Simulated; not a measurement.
# Hg: a listed cell, distorted in several ways, part 2 of 2

Aim: see how energy, forces, stress and gap of Hg answer to moves of single atoms, random distortions, further strains and shifts, swapped elements, distortions that keep the symmetry, other functionals. Nothing is relaxed unless a step says so.

DFT PBE, scalar-relativistic, plane waves, PAW.

### 6 One atom moved

What differs from the listed cell: atom 2 (Hg) moved by 0.23 Å.

input.yaml reads:

```yaml
crystal:
  lattice:
    - [3.4133030269, 0.0, 0.0]
    - [0.0, 5.49912714, 0.0]
    - [-1.6998547957, 0.0, 3.0241256614]
  atoms:
    - { symbol: Hg, position: [0.65155969, 0.25, 0.80422816] }
    - { symbol: Hg, position: [0.3724889835, 0.7871149811, 0.2252481283] }
basis:
  ecutwfc: 420
kpoints:
  mp_grid: { grid: [12, 8, 12] }
hamiltonian:
  xc: pbe
scf:
  occupations: { method: gaussian, width: 0.05 }
output:
  forces: true
  stress: true
  eigenvalues: true
```

The run is started by

```sh
$ dft run input.yaml --threads 1 --pin off --max-ram 1331MiB --backend cpu --events-out ev --progress --plain --runs-dir out
```

What it wrote (excerpt; [...] marks lines left out):

```text
Warning: RAYON_NUM_THREADS=1 ignored (pool sized by the plan → 1); use --threads N
[...]
Pseudopotentials: kind: paw
Pseudopotential: Hg, paw, valence charge 20, recommended cutoff 420 eV (normal), Hg.paw
Functional definition: PBE
[...]
Crystal: 2 atoms, lattice volume = 56.763 Å³
Basis set: ecut = 420 eV, 1105 PW (Γ), exchange–correlation on 48×80×48 points (8 copies of the dense FFT grid, shifted against one another)
Bands: 24, of which v1, the nominal top of the filled ones, is band 20 counted from 1 (19 counted from 0)
Symmetry: 2 space group operations
Space group: P-1 (ITA 2), of the structure as read, at distance tolerance 3.8e-5 Å
k-points: 580 of 1152
[...]
SCF iter   1: F=—  HF=-27626.869276 eV  |F-HF|=—  |Δ(HF+E_count)|=         —  Δρ=2.03e-3  dr2=2.44e-3  ethr=1.77e-3  ⟨swp⟩=5.9  Hψ=53659  notcnv=0
[...]
SCF iter   6: F=-27626.870256 eV  HF=-27626.870256 eV  |F-HF|=5.15e-8  |Δ(HF+E_count)|=   9.48e-7  Δρ=9.00e-6  dr2=7.43e-8  ethr=2.50e-10  ⟨swp⟩=3.1  Hψ=51591  notcnv=0
[...]
SCF converged after 6 iterations
Free energy (F): -27626.870256 eV
[...]
E sigma→0 (E₀):  -27626.870164 eV
Entropy (-TS):   -0.000183 eV (-0.092 meV/atom)
Fermi energy:    11.193522 eV
[...]
--- Forces (eV/Å), atoms counted from 1 ---
  atom   1  Hg     0.00396178     0.32957370     0.04789335
  atom   2  Hg    -0.00396178    -0.32957370    -0.04789335
[...]
--- Stress (GPa, compression-positive) ---
        0.919431       0.022426      -0.051391
        0.022426       1.409094       0.439093
       -0.051391       0.439093       1.374723
  P = ⅓ Tr σ = 1.2344 GPa (12.344 kbar)
--- Band table (eV; the first three rows and the last of 580) ---
  k-point 0: bands = ["-102.8670", "-102.8663", "-51.3291", "-51.3124", "-51.3069", "-51.3067", "-51.3062", "-51.3053", "3.7743", "4.3683", "4.8928", "4.9735", "5.0815", "5.0901", "5.1224", "5.2314", "5.4258", "5.6444", "5.8785", "9.8230", "10.7927", "21.4839", "22.8203", "23.7964"]
[...]
```

Wall time 54 s (1 thread of an x86-64 CPU, shared host); peak memory 0.78 GiB.

### 7 A distortion that keeps the symmetry

Against the listed cell: strain xx, yy, zz, yz, xz, xy = +5.6, +5.8, +2.7, +0.0, +0.3, +0.0 %; atoms moved by 0.10 Å root mean square, at most 0.10 Å.

input.yaml reads:

```yaml
crystal:
  lattice:
    - [3.6048234597, 0.0, 0.0097279136]
    - [0.0, 5.8204961301, 0.0]
    - [-1.7866148902, 0.0, 3.1017792233]
  atoms:
    - { symbol: Hg, position: [0.6823325688, 0.25, 0.8074758709] }
    - { symbol: Hg, position: [0.3176674312, 0.75, 0.1925241291] }
basis:
  ecutwfc: 420
kpoints:
  mp_grid: { grid: [12, 8, 12] }
hamiltonian:
  xc: pbe
scf:
  occupations: { method: gaussian, width: 0.05 }
output:
  forces: true
  stress: true
  eigenvalues: true
```

The run is started by

```sh
$ dft run input.yaml --threads 1 --pin off --max-ram 1331MiB --backend cpu --events-out ev --progress --plain --runs-dir out
```

What it wrote (excerpt; [...] marks lines left out):

```text
Warning: RAYON_NUM_THREADS=1 ignored (pool sized by the plan → 1); use --threads N
[...]
[... 3 set-up lines as earlier in the session ...]
[...]
Crystal: 2 atoms, lattice volume = 65.182 Å³
Basis set: ecut = 420 eV, 1257 PW (Γ), exchange–correlation on 50×80×48 points (8 copies of the dense FFT grid, shifted against one another)
Bands: 24, of which v1, the nominal top of the filled ones, is band 20 counted from 1 (19 counted from 0)
[... 1 set-up line as earlier in the session ...]
Space group: P21/m (ITA 11), of the structure as read, at distance tolerance 4.0e-5 Å
k-points: 370 of 1152
[...]
SCF iter   1: F=—  HF=-27626.912515 eV  |F-HF|=—  |Δ(HF+E_count)|=         —  Δρ=1.61e-3  dr2=2.08e-3  ethr=1.77e-3  ⟨swp⟩=5.8  Hψ=33969  notcnv=0
[...]
SCF iter   6: F=-27626.913644 eV  HF=-27626.913644 eV  |F-HF|=3.00e-8  |Δ(HF+E_count)|=   1.09e-7  Δρ=4.75e-6  dr2=1.46e-8  ethr=2.50e-10  ⟨swp⟩=4.7  Hψ=32699  notcnv=0
[...]
SCF converged after 6 iterations
Free energy (F): -27626.913644 eV
[...]
E sigma→0 (E₀):  -27626.913644 eV
Entropy (-TS):   -0.000000 eV (-0.000 meV/atom)
Fermi energy:    8.909708 eV
[...]
--- Forces (eV/Å), atoms counted from 1 ---
  atom   1  Hg    -0.01626252     0.00000000     0.01485466
  atom   2  Hg     0.01626252     0.00000000    -0.01485466
[...]
--- Stress (GPa, compression-positive) ---
       -0.245329       0.000000       0.032908
        0.000000      -0.461549       0.000000
        0.032908       0.000000      -0.124267
  P = ⅓ Tr σ = -0.2770 GPa (-2.770 kbar)
--- Band table (eV; the first three rows and the last of 370) ---
  k-point 0: bands = ["-104.7371", "-104.7370", "-53.1923", "-53.1843", "-53.1840", "-53.1824", "-53.1822", "-53.1818", "2.6024", "2.7771", "3.1428", "3.2020", "3.2590", "3.2941", "3.2951", "3.3261", "3.4834", "3.6454", "3.8199", "7.3598", "9.0482", "18.9202", "19.6541", "20.5089"]
[...]
```

It took 31 s on 1 thread of an x86-64 CPU, shared host; peak memory 0.65 GiB.

### 8 A change within the space group

Against the listed cell: strain xx, yy, zz, yz, xz, xy = -2.8, -1.4, -3.0, +0.0, +0.4, +0.0 %; atoms moved by 0.10 Å root mean square, at most 0.10 Å.

input.yaml reads:

```yaml
crystal:
  lattice:
    - [3.3190275973, 0.0, 0.0129022854]
    - [0.0, 5.4232941767, 0.0]
    - [-1.6414736112, 0.0, 2.9270671642]
  atoms:
    - { symbol: Hg, position: [0.6386729048, 0.25, 0.8246377192] }
    - { symbol: Hg, position: [0.3613270952, 0.75, 0.1753622808] }
basis:
  ecutwfc: 420
kpoints:
  mp_grid: { grid: [12, 8, 12] }
hamiltonian:
  xc: pbe
scf:
  occupations: { method: gaussian, width: 0.05 }
output:
  forces: true
  stress: true
  eigenvalues: true
```

The run is started by

```sh
$ dft run input.yaml --threads 1 --pin off --max-ram 1331MiB --backend cpu --events-out ev --progress --plain --runs-dir out
```

What it wrote (excerpt; [...] marks lines left out):

```text
Warning: RAYON_NUM_THREADS=1 ignored (pool sized by the plan → 1); use --threads N
[...]
[... 3 set-up lines as earlier in the session ...]
[...]
Crystal: 2 atoms, lattice volume = 52.802 Å³
Basis set: ecut = 420 eV, 1059 PW (Γ), exchange–correlation on 48×80×48 points (8 copies of the dense FFT grid, shifted against one another)
Bands: 24, of which v1, the nominal top of the filled ones, is band 20 counted from 1 (19 counted from 0)
[... 1 set-up line as earlier in the session ...]
Space group: P21/m (ITA 11), of the structure as read, at distance tolerance 3.8e-5 Å
k-points: 370 of 1152
[...]
SCF iter   1: F=—  HF=-27626.866558 eV  |F-HF|=—  |Δ(HF+E_count)|=         —  Δρ=1.98e-3  dr2=1.61e-3  ethr=1.77e-3  ⟨swp⟩=5.9  Hψ=34132  notcnv=0
[...]
SCF iter   6: F=-27626.867663 eV  HF=-27626.867663 eV  |F-HF|=3.83e-8  |Δ(HF+E_count)|=   6.04e-7  Δρ=8.88e-6  dr2=5.27e-8  ethr=2.50e-10  ⟨swp⟩=5.5  Hψ=35801  notcnv=0
[...]
SCF converged after 6 iterations
Free energy (F): -27626.867663 eV
[...]
E sigma→0 (E₀):  -27626.867392 eV
Entropy (-TS):   -0.000541 eV (-0.270 meV/atom)
Fermi energy:    12.421254 eV
[...]
--- Forces (eV/Å), atoms counted from 1 ---
  atom   1  Hg     0.01200284    -0.00000000    -0.01449997
  atom   2  Hg    -0.01200284     0.00000000     0.01449997
[...]
--- Stress (GPa, compression-positive) ---
        1.987130       0.000000      -0.271452
        0.000000       1.850169      -0.000000
       -0.271452      -0.000000       2.129942
  P = ⅓ Tr σ = 1.9891 GPa (19.891 kbar)
--- Band table (eV; the first three rows and the last of 370) ---
  k-point 0: bands = ["-101.7496", "-101.7490", "-50.2096", "-50.1913", "-50.1881", "-50.1868", "-50.1861", "-50.1858", "4.5640", "5.3217", "6.0321", "6.0683", "6.1814", "6.2001", "6.2834", "6.2938", "6.4809", "6.8325", "7.0212", "11.0220", "11.6444", "23.7675", "24.4518", "25.2512"]
[...]
```

Run time: 28 s. Hardware: 1 thread of an x86-64 CPU, shared host; peak memory 0.6 GiB.

### 9 A distortion that keeps the symmetry

Against the listed cell: strain xx, yy, zz, yz, xz, xy = -8.7, +2.2, -1.7, +0.0, +1.9, +0.0 %; atoms moved by 0.10 Å root mean square, at most 0.10 Å.

input.yaml reads:

```yaml
crystal:
  lattice:
    - [3.1153899387, 0.0, 0.0664570099]
    - [0.0, 5.6199979545, 0.0]
    - [-1.4926117425, 0.0, 2.9409802088]
  atoms:
    - { symbol: Hg, position: [0.6202995955, 0.25, 0.7997428501] }
    - { symbol: Hg, position: [0.3797004045, 0.75, 0.2002571499] }
basis:
  ecutwfc: 420
kpoints:
  mp_grid: { grid: [12, 8, 12] }
hamiltonian:
  xc: pbe
scf:
  occupations: { method: gaussian, width: 0.05 }
output:
  forces: true
  stress: true
  eigenvalues: true
```

The run is started by

```sh
$ dft run input.yaml --threads 1 --pin off --max-ram 1331MiB --backend cpu --events-out ev --progress --plain --runs-dir out
```

What it wrote (excerpt; [...] marks lines left out):

```text
Warning: RAYON_NUM_THREADS=1 ignored (pool sized by the plan → 1); use --threads N
[...]
[... 3 set-up lines as earlier in the session ...]
[...]
Crystal: 2 atoms, lattice volume = 52.050 Å³
Basis set: ecut = 420 eV, 1013 PW (Γ), exchange–correlation on 48×80×48 points (8 copies of the dense FFT grid, shifted against one another)
Bands: 24, of which v1, the nominal top of the filled ones, is band 20 counted from 1 (19 counted from 0)
[... 2 set-up lines as earlier in the session ...]
k-points: 370 of 1152
[...]
SCF iter   1: F=—  HF=-27626.848699 eV  |F-HF|=—  |Δ(HF+E_count)|=         —  Δρ=1.73e-3  dr2=1.25e-3  ethr=1.77e-3  ⟨swp⟩=5.9  Hψ=34233  notcnv=0
[...]
SCF iter   6: F=-27626.849768 eV  HF=-27626.849768 eV  |F-HF|=1.81e-8  |Δ(HF+E_count)|=   4.03e-7  Δρ=7.36e-6  dr2=3.31e-8  ethr=2.50e-10  ⟨swp⟩=5.3  Hψ=35708  notcnv=0
[...]
SCF converged after 6 iterations
Free energy (F): -27626.849768 eV
[...]
E sigma→0 (E₀):  -27626.849501 eV
Entropy (-TS):   -0.000534 eV (-0.267 meV/atom)
Fermi energy:    12.854513 eV
[...]
--- Forces (eV/Å), atoms counted from 1 ---
  atom   1  Hg     0.00652227    -0.00000000    -0.02429317
  atom   2  Hg    -0.00652227     0.00000000     0.02429317
[...]
--- Stress (GPa, compression-positive) ---
        2.809006       0.000000      -0.144791
        0.000000       1.184617       0.000000
       -0.144791       0.000000       2.268190
  P = ⅓ Tr σ = 2.0873 GPa (20.873 kbar)
--- Band table (eV; the first three rows and the last of 370) ---
  k-point 0: bands = ["-101.5472", "-101.5467", "-50.0024", "-49.9856", "-49.9835", "-49.9816", "-49.9800", "-49.9789", "4.6936", "5.3982", "5.9664", "6.0181", "6.2988", "6.5291", "6.6012", "6.6514", "6.8924", "7.0377", "7.2483", "10.6971", "11.6032", "23.3185", "25.1009", "26.2960"]
[...]
```

Run time: 27 s. Hardware: 1 thread of an x86-64 CPU, shared host; peak memory 0.59 GiB.

### 10 Summary of results

What follows sums up all 2 parts.

```
step                                                case  energy (meV/atom)  pressure (GPa)  largest force (eV/Å)  gap on the mesh (eV)
   2                 functional and cell changed: r2SCAN                n/a             1.4                  0.00                  0.00
   3                  a random distortion, cell strained               +0.0             0.0                  0.12                  0.00
   5  substitution of an element, cell strained: Hg → Cd                n/a            -3.7                  0.01                  0.00
   6                                      one atom moved              +14.6             1.2                  0.33                  0.00
   7                a distortion that keeps the symmetry               -7.2            -0.3                  0.02                  0.29
   8                     a change within the space group              +15.9             2.0                  0.02                  0.00
   9                a distortion that keeps the symmetry              +24.9             2.1                  0.03                  0.00
```

Energies are counted from step 3, with the smearing taken to zero. Other atoms or functionals have another zero of energy (n/a). A gap of 0.00 means none on the mesh at this level.

In words: Among the distorted cells of the listed formula and level the largest force, 0.33 eV/Å, comes in step 6, shared by 2 atoms. The pressure is 2.1 GPa in the smallest cell and -0.3 GPa in the largest; between them shape and moved atoms count too. Among the distorted cells of the listed formula and level the gap runs from none (metal) to 0.29 eV. These runs have no spin-orbit coupling; with Hg it would split and shift bands.
